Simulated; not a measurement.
# BaGaSi: random packings

Aim: for BaGaSi, throw the atoms together at random, relax, and see how far above the crystal the cells end.

Program: an electronic-structure code. Level of theory: DFT PBE, scalar-relativistic, plane waves, PAW. These are calculated values, not measurements.

2 further runs of the same task are left out: 2 set aside as unsound or not needed.

### 1 The structure to begin with

Symmetry: P-6m2, No. 187, hexagonal system. Conventional cell: a = 4.270 Å, b = 4.270 Å, c = 5.136 Å, α = 90.00°, β = 90.00°, γ = 120.00°. Ba (site symmetry -6m2) is surrounded by 6 Ga at 3.56 Å and 6 Si at 3.56 Å. Ga (site symmetry -6m2) has 3 Si at 2.47 Å as nearest neighbours. Si (site symmetry -6m2) is surrounded by 3 Ga at 2.47 Å and 6 Ba at 3.56 Å.

As a file:

```xyz
3
Lattice="4.2702 0.0000 0.0000 -2.1351 3.6981 0.0000 0.0000 0.0000 5.1362" Properties=species:S:1:pos:R:3 pbc="T T T"
Ba    0.0000    0.0000    0.0000
Ga    0.0000    2.4654    2.5681
Si    2.1351    1.2327    2.5681
```

It goes back to an entry of the Materials Project, which need not be the stable form.

This cell was relaxed beforehand with the same method: volume 27.04 Å³/atom, gap on the mesh none (metal).

Its energy, with the smearing taken to zero, is -10369.7614 eV for the 3-atom cell on a 12×12×8 mesh; differences below count from it.

### 2 Cell: atoms packed at random at 1.25 times the crystal's volume

3 Ba, 3 Ga, 3 Si were thrown into a skewed cell at random, at 1.25 times a reference volume of the solid, and pushed apart as soft spheres.

The cell holds 3 Ba, 3 Ga, 3 Si: a = 7.056 Å, b = 6.941 Å, c = 6.249 Å, α = 90.37°, β = 84.15°, γ = 92.49°.

### 3 Relaxation without symmetry, coarse mesh

Cell and atoms move without symmetry, on a coarse mesh with loose thresholds.

Contents of input.yaml:

```yaml
crystal:
  lattice:
    - [7.046008, -0.151638, 0.33789]
    - [-0.151638, 6.939247, -0.017221]
    - [0.33789, -0.017221, 6.239797]
  atoms:
    - { symbol: Ba, position: [0.2660810756, 0.3622233159, 0.7963717237] }
    - { symbol: Ba, position: [0.7438503025, 0.1617281953, 0.0870113229] }
    - { symbol: Ba, position: [0.2539067157, 0.931636589, 0.3777722225] }
    - { symbol: Ga, position: [0.4267976103, 0.4925802823, 0.2701305749] }
    - { symbol: Ga, position: [0.5510404847, 0.7687162088, 0.8233663269] }
    - { symbol: Ga, position: [0.075770015, 0.8341758511, 0.8974205918] }
    - { symbol: Si, position: [0.8426880534, 0.6024942067, 0.7264440885] }
    - { symbol: Si, position: [0.784953591, 0.8536828867, 0.5066545603] }
    - { symbol: Si, position: [0.7309808085, 0.6855088313, 0.1430180053] }
  symmetry: { detect: false }
basis:
  ecutwfc: 420
kpoints:
  mp_grid: { grid: [2, 2, 2], shift: [0.5, 0.5, 0.5] }
hamiltonian:
  xc: pbe
scf:
  occupations: { method: gaussian, width: 0.1 }
  lower_state_search: "off"
output:
  forces: true
  stress: true
  eigenvalues: true
relax:
  adjacent_minimum: "off"
  f_tol: 0.04
  max_steps: 70
  cell: { stress_tol: 0.3 }
```

Run with:

```
dft run input.yaml --threads 2 --pin off --max-ram 4096MiB --backend cpu --events-out ev --progress --plain --runs-dir out
```

Log, shortened:

```text
Warning: RAYON_NUM_THREADS=2 ignored (pool sized by the plan → 2); use --threads N
[...]
Pseudopotentials: kind: paw
Pseudopotential: Ba, paw, valence charge 10, recommended cutoff 420 eV (normal), Ba.paw
Pseudopotential: Ga, paw, valence charge 13, recommended cutoff 420 eV (normal), Ga.paw
Pseudopotential: Si, paw, valence charge 4, recommended cutoff 420 eV (normal), Si.paw
Functional definition: PBE
[...]
Crystal: 9 atoms, lattice volume = 304.153 Å³
Basis set: ecut = 420 eV, 5957 PW (Γ), exchange–correlation on 96×96×90 points (8 copies of the dense FFT grid, shifted against one another)
Bands: 50, of which v1, the nominal top of the filled ones, is band 41 counted from 1 (40 counted from 0)
Symmetry: 1 space group operations
[...]
relax step  13: F+E_penalty+E_count = -31107.06601884 eV  Δ(F+E_penalty+E_count) = -5.016e-2 eV  max|allowed force component| = 2.100e-1 eV/Å  Δτ_max = 0.0759 Å  P = -0.117 GPa  Ω = 259.133 Å³  energy of the carried Pulay correction = +3.942e-3 eV  (8 SCF iters, dr2 threshold 9.00e-7 eV, accepted)
[...]
relax step  17: F+E_penalty+E_count = -31107.51951636 eV  Δ(F+E_penalty+E_count) = -9.928e-2 eV  max|allowed force component| = 2.213e-1 eV/Å  Δτ_max = 0.1948 Å  P = +0.225 GPa  Ω = 259.195 Å³  energy of the carried Pulay correction = +3.936e-3 eV  (9 SCF iters, dr2 threshold 9.00e-7 eV, accepted)
relax step  18: F+E_penalty+E_count = -31107.58956123 eV  Δ(F+E_penalty+E_count) = -7.004e-2 eV  max|allowed force component| = 1.373e-1 eV/Å  Δτ_max = 0.2000 Å  P = +0.204 GPa  Ω = 260.036 Å³  energy of the carried Pulay correction = +3.857e-3 eV  (9 SCF iters, dr2 threshold 9.00e-7 eV, accepted)
```

### 4 The output, continued: atoms packed at random at 1.25 times the crystal's volume

Output, continued:

```text
relax step  19: F+E_penalty+E_count = -31107.57930800 eV  Δ(F+E_penalty+E_count) = +1.025e-2 eV  max|allowed force component| = 2.902e-1 eV/Å  Δτ_max = 0.1791 Å  P = +0.431 GPa  Ω = 258.588 Å³  energy of the carried Pulay correction = +3.994e-3 eV  (8 SCF iters, dr2 threshold 9.00e-7 eV, rejected (line search))
relax step  20: F+E_penalty+E_count = -31107.63110204 eV  Δ(F+E_penalty+E_count) = -4.154e-2 eV  max|allowed force component| = 1.573e-1 eV/Å  Δτ_max = 0.0877 Å  P = +0.029 GPa  Ω = 259.840 Å³  energy of the carried Pulay correction = +3.875e-3 eV  (9 SCF iters, accepted)
relax step  21: F+E_penalty+E_count = -31107.67848249 eV  Δ(F+E_penalty+E_count) = -4.738e-2 eV  max|allowed force component| = 1.581e-1 eV/Å  Δτ_max = 0.0981 Å  P = -0.046 GPa  Ω = 258.562 Å³  energy of the carried Pulay correction = +3.996e-3 eV  (7 SCF iters, dr2 threshold 9.00e-7 eV, accepted)
relax step  22: F+E_penalty+E_count = -31107.77678851 eV  Δ(F+E_penalty+E_count) = -9.831e-2 eV  max|allowed force component| = 2.810e-1 eV/Å  Δτ_max = 0.1500 Å  P = -0.153 GPa  Ω = 258.904 Å³  energy of the carried Pulay correction = +3.964e-3 eV  (8 SCF iters, dr2 threshold 9.00e-7 eV, accepted)
relax step  23: F+E_penalty+E_count = -31107.78609559 eV  Δ(F+E_penalty+E_count) = -9.307e-3 eV  max|allowed force component| = 9.555e-1 eV/Å  Δτ_max = 0.1929 Å  P = +0.526 GPa  Ω = 256.586 Å³  energy of the carried Pulay correction = +4.184e-3 eV  (8 SCF iters, dr2 threshold 9.00e-7 eV, accepted)
relax step  24: F+E_penalty+E_count = -31107.89212943 eV  Δ(F+E_penalty+E_count) = -1.060e-1 eV  max|allowed force component| = 1.610e-1 eV/Å  Δτ_max = 0.2000 Å  P = +0.074 GPa  Ω = 257.975 Å³  energy of the carried Pulay correction = +4.052e-3 eV  (7 SCF iters, dr2 threshold 9.00e-7 eV, accepted)
relax step  25: F+E_penalty+E_count = -31107.92429083 eV  Δ(F+E_penalty+E_count) = -3.216e-2 eV  max|allowed force component| = 1.084e-1 eV/Å  Δτ_max = 0.2000 Å  P = -0.144 GPa  Ω = 258.641 Å³  energy of the carried Pulay correction = +3.989e-3 eV  (7 SCF iters, dr2 threshold 9.00e-7 eV, accepted)
relax step  26: F+E_penalty+E_count = -31107.95896545 eV  Δ(F+E_penalty+E_count) = -3.467e-2 eV  max|allowed force component| = 1.744e-1 eV/Å  Δτ_max = 0.1930 Å  P = -0.125 GPa  Ω = 257.618 Å³  energy of the carried Pulay correction = +4.086e-3 eV  (8 SCF iters, dr2 threshold 7.35e-7 eV, accepted)
relax step  27: F+E_penalty+E_count = -31107.99569378 eV  Δ(F+E_penalty+E_count) = -3.673e-2 eV  max|allowed force component| = 2.082e-1 eV/Å  Δτ_max = 0.1956 Å  P = -0.017 GPa  Ω = 256.474 Å³  energy of the carried Pulay correction = +4.195e-3 eV  (9 SCF iters, dr2 threshold 9.00e-7 eV, accepted)
relax step  28: F+E_penalty+E_count = -31108.04049092 eV  Δ(F+E_penalty+E_count) = -4.480e-2 eV  max|allowed force component| = 9.225e-2 eV/Å  Δτ_max = 0.1950 Å  P = +0.042 GPa  Ω = 255.046 Å³  energy of the carried Pulay correction = +4.331e-3 eV  (9 SCF iters, dr2 threshold 9.00e-7 eV, accepted)
relax step  29: F+E_penalty+E_count = -31108.05114714 eV  Δ(F+E_penalty+E_count) = -1.066e-2 eV  max|allowed force component| = 1.361e-1 eV/Å  Δτ_max = 0.1356 Å  P = -0.207 GPa  Ω = 259.790 Å³  energy of the carried Pulay correction = +3.880e-3 eV  (10 SCF iters, dr2 threshold 6.34e-7 eV, accepted)
relax step  30: F+E_penalty+E_count = -31108.05517474 eV  Δ(F+E_penalty+E_count) = -4.028e-3 eV  max|allowed force component| = 1.955e-1 eV/Å  Δτ_max = 0.1629 Å  P = +0.296 GPa  Ω = 260.323 Å³  energy of the carried Pulay correction = +3.830e-3 eV  (9 SCF iters, dr2 threshold 9.00e-7 eV, accepted)
relax step  31: F+E_penalty+E_count = -31108.05138876 eV  Δ(F+E_penalty+E_count) = +3.786e-3 eV  max|allowed force component| = 2.231e-1 eV/Å  Δτ_max = 0.1548 Å  P = -0.120 GPa  Ω = 267.327 Å³  energy of the carried Pulay correction = +3.178e-3 eV  (9 SCF iters, dr2 threshold 9.00e-7 eV, rejected (line search))
relax step  32: F+E_penalty+E_count = -31108.07448051 eV  Δ(F+E_penalty+E_count) = -1.931e-2 eV  max|allowed force component| = 1.989e-1 eV/Å  Δτ_max = 0.0745 Å  P = +0.001 GPa  Ω = 263.550 Å³  energy of the carried Pulay correction = +3.527e-3 eV  (13 SCF iters, accepted)
relax step  33: F+E_penalty+E_count = -31108.08007633 eV  Δ(F+E_penalty+E_count) = -5.596e-3 eV  max|allowed force component| = 4.614e-2 eV/Å  Δτ_max = 0.0622 Å  P = -0.003 GPa  Ω = 264.378 Å³  energy of the carried Pulay correction = +3.450e-3 eV  (8 SCF iters, dr2 threshold 9.00e-7 eV, accepted)
relax step  34: F+E_penalty+E_count = -31108.08227939 eV  Δ(F+E_penalty+E_count) = -2.203e-3 eV  max|allowed force component| = 2.048e-2 eV/Å  Δτ_max = 0.0410 Å  P = -0.006 GPa  Ω = 265.792 Å³  energy of the carried Pulay correction = +3.319e-3 eV  (8 SCF iters, dr2 threshold 1.33e-7 eV, accepted)
Basis set: ecut = 420 eV, 5179 PW (Γ), exchange–correlation on 108×72×90 points (8 copies of the dense FFT grid, shifted against one another)
Initial wavefunctions: pseudopotential atomic-orbital guess (no wavefunctions were taken with the density)
iter 1 solved again at ethr=1.75e-6 eV; its pass at ethr=3.10e-3 eV (dr2=1.42e-3 eV) is discarded
SCF iter   1: F=—  HF=-31108.071048 eV  |F-HF|=—  |Δ(HF+E_count)|=         —  Δρ=9.70e-4  dr2=1.47e-4  ethr=1.75e-6  ⟨swp⟩=3.0  Hψ=1434  notcnv=0
preconditioner: auto → Kerker (q_TF=auto, 2.238 Å⁻¹)  [metal: Δε(μ)=0.035 eV  Ē_g=12.199 eV  σ=0.100 eV  W_gap=0.19  n_scr=44 (ndim 8)  ℏωp=19.7 eV  f_vac=0.006  D(μ)=9.84/eV (n_scr^D=80)]
SCF iter   2: F=—  HF=-31108.086776 eV  |F-HF|=—  |Δ(HF+E_count)|=   1.57e-2  Δρ=5.06e-4  dr2=3.98e-5  ethr=1.81e-7  ⟨swp⟩=2.0  Hψ=352  notcnv=0
SCF iter   3: F=—  HF=-31108.091415 eV  |F-HF|=—  |Δ(HF+E_count)|=   4.64e-3  Δρ=1.85e-4  dr2=5.39e-6  ethr=4.91e-8  ⟨swp⟩=2.0  Hψ=352  notcnv=0
SCF iter   4: F=—  HF=-31108.092196 eV  |F-HF|=—  |Δ(HF+E_count)|=   7.82e-4  Δρ=2.24e-5  dr2=1.52e-6  ethr=6.66e-9  ⟨swp⟩=2.0  Hψ=352  notcnv=0
SCF iter   5: F=—  HF=-31108.092201 eV  |F-HF|=—  |Δ(HF+E_count)|=   4.34e-6  Δρ=6.21e-6  dr2=4.78e-7  ethr=1.88e-9  ⟨swp⟩=2.2  Hψ=271  notcnv=0
SCF iter   6: F=—  HF=-31108.092201 eV  |F-HF|=—  |Δ(HF+E_count)|=   6.86e-8  Δρ=3.48e-6  dr2=1.80e-7  ethr=5.90e-10  ⟨swp⟩=1.0  Hψ=200  notcnv=0
SCF iter   7: F=—  HF=-31108.092201 eV  |F-HF|=—  |Δ(HF+E_count)|=   1.78e-8  Δρ=2.21e-6  dr2=5.72e-8  ethr=2.22e-10  ⟨swp⟩=2.2  Hψ=285  notcnv=0
SCF iter   8: F=—  HF=-31108.092201 eV  |F-HF|=—  |Δ(HF+E_count)|=   1.45e-8  Δρ=1.16e-6  dr2=1.39e-8  ethr=7.06e-11  ⟨swp⟩=2.0  Hψ=325  notcnv=0
SCF iter   9: F=-31108.092201 eV  HF=-31108.092201 eV  |F-HF|=5.53e-10  |Δ(HF+E_count)|=   7.53e-9  Δρ=3.28e-7  dr2=1.26e-9  ethr=4.00e-12  ⟨swp⟩=3.5  Hψ=869  notcnv=0
SCF 35 converged in 9 iterations: F = -31108.092201 eV  dr2 = 1.26e-9
relax step  35: F+E_penalty+E_count = -31108.09220087 eV  Δ(F+E_penalty+E_count) = -9.921e-3 eV  max|allowed force component| = 1.944e-2 eV/Å  Δτ_max = 0.0000 Å  P = +0.063 GPa  Ω = 265.792 Å³  stress off target by 2.45e-1 GPa  SCF on the basis re-selected at this cell (its energy is not comparable with the rows above)  (9 SCF iters)
basis re-selected at this cell: Δ(F+E_penalty+E_count) = -9.921e-3 eV, ΔP = +0.068 GPa vs the last step (what re-selecting the basis moved, of the pressure what is left beyond the Pulay correction that the steps carried, after the strain that the cell walked since its last selection, with what the two solves' SCF thresholds leave and, on support functions, any second-order correction that the steps lacked; it is no measure of the basis error at this ecutwfc). The dense FFT grid was sized anew with the basis: this SCF ran on 54×36×45 points, the steps before it on 48×48×45, so part of this shift can come from that change (see relax.cell in the input reference). This SCF's stress stands 2.45e-1 GPa from its target on what of the cell is left free (relax.cell.stress_tol is 3.00e-1 GPa) and its largest allowed force component is 1.94e-2 eV/Å (relax.f_tol is 4.00e-2 eV/Å): within both
SCF converged after 9 iterations
Free energy (F): -31108.092201 eV
Harris-Foulkes:  -31108.092201 eV  (|F-HF|=5.53e-10)
Internal energy: -31108.043050 eV  (E = F + TS)
E sigma→0 (E₀):  -31108.067625 eV
Entropy (-TS):   -0.049151 eV (-5.461 meV/atom)
Fermi energy:    7.767622 eV
--- Per-component energies (eV) ---
  E_band       = -332.553638
  E_kinetic    = 970.309628
  E_local      = -8341.320770  (includes V_loc(G=0)·N_el)
  E_nonlocal   = 1513.525755
  E_hartree    = 3788.548913
  E_xc         = -878.401067
  E_vxc        = -722.421495  (∫ρ·V_xc dr)
  E_paw        = -23170.918624  (= ΣΔE_a)
  E_vpaw       = -1329.743601  (= ΣTr[D̂ρ^β])
  E_aug_tail   = -0.000337  (compensation charges beyond the density's cutoff)
  E_ewald      = -4989.786547
  E_smearing   = -0.049151  (= −TS)
  E_closure    = -0.000000  (closes the sum)
  Σ components = -31108.092201   (vs F -31108.092201, Δ=0.00e0)
--- Forces (eV/Å), atoms counted from 1 ---
  atom   1  Ba     0.00091903    -0.00695766     0.00189588
  atom   2  Ba    -0.01026658    -0.00412755    -0.00781287
  atom   3  Ba     0.00366398    -0.00656903     0.01798173
  atom   4  Ga    -0.01460724     0.00197732     0.00814896
  atom   5  Ga     0.00152735     0.01543251    -0.00039250
  atom   6  Ga     0.00667426     0.00970054     0.00314498
  atom   7  Si     0.01406069    -0.01943464    -0.00821988
  atom   8  Si     0.00395080     0.01563362    -0.01120541
  atom   9  Si    -0.00592667    -0.00564324    -0.00353398
  max |Σ_I F_I| component: 1.19e-5 eV/Å
--- Stress (GPa, compression-positive) ---
        0.237658      -0.004874       0.044500
       -0.004874      -0.004272      -0.003694
        0.044500      -0.003694      -0.044837
  P = ⅓ Tr σ = 0.0628 GPa (0.628 kbar)
--- Band table (eV) ---
  k-point 0: bands = ["-20.6399", "-20.5554", "-20.0314", "-7.1645", "-7.1045", "-7.0945", "-7.0837", "-7.0657", "-6.9150", "-6.8961", "-6.8893", "-6.8798", "-6.8718", "-6.8677", "-6.8504", "-6.8291", "-6.8056", "-6.7952", "-6.1488", "-6.0595", "-5.9119", "-5.8284", "-5.7978", "-5.7155", "-5.4241", "-5.3655", "-5.3193", "-2.6084", "-0.1499", "0.2941", "1.4790", "2.7901", "3.6468", "4.6694", "5.2843", "5.5408", "5.9375", "6.1769", "6.5097", "7.2521", "7.8243", "8.4735", "8.7452", "8.8508", "9.0545", "9.5195", "9.6792", "10.0769", "10.1400", "10.5796"]
  k-point 1: bands = ["-20.6399", "-20.5554", "-20.0314", "-7.1635", "-7.1053", "-7.0952", "-7.0821", "-7.0656", "-6.9148", "-6.8963", "-6.8875", "-6.8796", "-6.8759", "-6.8649", "-6.8501", "-6.8304", "-6.8084", "-6.7934", "-6.1455", "-6.0441", "-5.9253", "-5.8316", "-5.7920", "-5.7229", "-5.4367", "-5.3678", "-5.3078", "-2.5995", "-0.1180", "0.2949", "1.3724", "2.7067", "3.9176", "4.7403", "5.1292", "5.5502", "5.9453", "6.1461", "6.5832", "7.2019", "7.7228", "8.3741", "8.5524", "8.9566", "9.0838", "9.6414", "9.9373", "10.0139", "10.3776", "10.5320"]
  k-point 2: bands = ["-20.6400", "-20.5553", "-20.0314", "-7.1634", "-7.1052", "-7.0965", "-7.0831", "-7.0659", "-6.9115", "-6.9010", "-6.8862", "-6.8794", "-6.8710", "-6.8642", "-6.8484", "-6.8290", "-6.8076", "-6.7950", "-6.1509", "-6.0624", "-5.9071", "-5.8352", "-5.7942", "-5.7193", "-5.4282", "-5.3684", "-5.3111", "-2.6341", "-0.1223", "0.3227", "1.5620", "2.6676", "3.7920", "4.6767", "5.1517", "5.4317", "5.8416", "6.1823", "6.4327", "7.4064", "7.7462", "8.3843", "8.6802", "8.8622", "9.2933", "9.5335", "9.6802", "9.8168", "10.2036", "10.6915"]
  k-point 3: bands = ["-20.6400", "-20.5553", "-20.0314", "-7.1637", "-7.1044", "-7.0964", "-7.0849", "-7.0661", "-6.9125", "-6.9003", "-6.8864", "-6.8795", "-6.8734", "-6.8634", "-6.8479", "-6.8287", "-6.8061", "-6.7952", "-6.1370", "-6.0537", "-5.9191", "-5.8206", "-5.8012", "-5.7378", "-5.4395", "-5.3698", "-5.2995", "-2.6192", "-0.1418", "0.3337", "1.4168", "2.9543", "3.6208", "4.6649", "5.2192", "5.5079", "5.8765", "6.1844", "6.5010", "7.1128", "7.7795", "8.3720", "8.5891", "8.8109", "9.3419", "9.7274", "9.8032", "10.1590", "10.3568", "10.4502"]
--- Relaxed structure (34 steps of the walk, 31 accepted, 1 SCFs on fresh bases) ---
  F+E_penalty+E_count = -31108.09220087 eV   max|allowed force component| = 1.944e-2 eV/Å   (the final SCF, on the basis selected at the relaxed cell)
  cell:  # Å, volume = 265.7925 Å³
    - [7.9883584788090785, -0.548970408663854, 0.5574761630598356]
    - [-0.6018138048125063, 5.327267822389595, 0.052741601845996584]
    - [0.5749842856708526, 0.03318957730955755, 6.335988872288695]
  atoms:
    - { symbol: Ba, position: [0.40427883596440284, 0.2065322486576084, 0.7107124409472608] }
    - { symbol: Ba, position: [0.8032645203924839, 0.27412729985342354, 0.10957168027613905] }
    - { symbol: Ba, position: [0.1529922816855953, 0.8721792902868313, 0.2768883266219157] }
    - { symbol: Ga, position: [0.4288996534858982, 0.47211295602508974, 0.20454674198787343] }
    - { symbol: Ga, position: [0.6216364954304567, 0.7346720976916788, 0.8785407419230082] }
    - { symbol: Ga, position: [-0.01255252431471953, 0.8261349894879624, 0.8147849985022211] }
    - { symbol: Si, position: [0.8260257041910353, 0.511358333569751, 0.5958931473164476] }
    - { symbol: Si, position: [0.8223292554494754, 1.0646957777077632, 0.598159728043879] }
    - { symbol: Si, position: [0.6291944344153703, 0.7309333738198921, 0.4390916111812548] }
```

Run time: 1.7 min. Hardware: 2 threads of Intel Xeon 6975P-C (Granite Rapids), shared host; peak memory 0.61 GiB.

Step by step, one in 2:

```
step  energy from step 1 (eV/cell)  largest force component (eV/Å)  pressure (GPa)  volume (Å³)
   1                        0.0000                          1.8704           -0.92       304.15
   3                       -1.2776                          0.4030           -0.19       270.64
   5                       -1.6459                          0.5424            0.38       260.23
   7                       -2.0167                          0.3627            0.48       262.17
   9                       -2.1065                          0.2233           -0.22       263.59
  11                       -2.2045                          0.1454            0.09       259.18
  13                       -2.2601                          0.2100           -0.12       259.13
  15                       -2.4688                          0.1919            0.15       256.35
  17                       -2.7136                          0.2213            0.23       259.19
 19x                       -2.7733                          0.2902            0.43       258.59
  21                       -2.8725                          0.1581           -0.05       258.56
  23                       -2.9801                          0.9555            0.53       256.59
  25                       -3.1183                          0.1084           -0.14       258.64
  27                       -3.1897                          0.2082           -0.02       256.47
  29                       -3.2452                          0.1361           -0.21       259.79
 31x                       -3.2454                          0.2231           -0.12       267.33
  33                       -3.2741                          0.0461            0.00       264.38
  35                       -3.2862                          0.0194            0.06       265.79
```

Step 1 is the start. Step 35 repeats the geometry before on a plane-wave basis chosen anew for that cell, so the energy can jump there without any move; the table keeps such jumps. 3 steps were tried and not accepted (marked x).

| input's cell | before | after | change |
| --- | --- | --- | --- |
| a (Å) | 7.056 | 8.027 | +13.8 % |
| b (Å) | 6.941 | 5.361 | -22.8 % |
| c (Å) | 6.249 | 6.362 | +1.8 % |
| α (°) | 90.37 | 89.72 | -0.64° |
| β (°) | 84.15 | 80.87 | -3.29° |
| γ (°) | 92.49 | 100.31 | +7.82° |
| volume (Å³/atom) | 33.79 | 29.53 | -12.6 % |

The atom that moved most is Si9, by 1.97 Å, apart from the change of the cell.

(Part 1 of 3 ends here.)
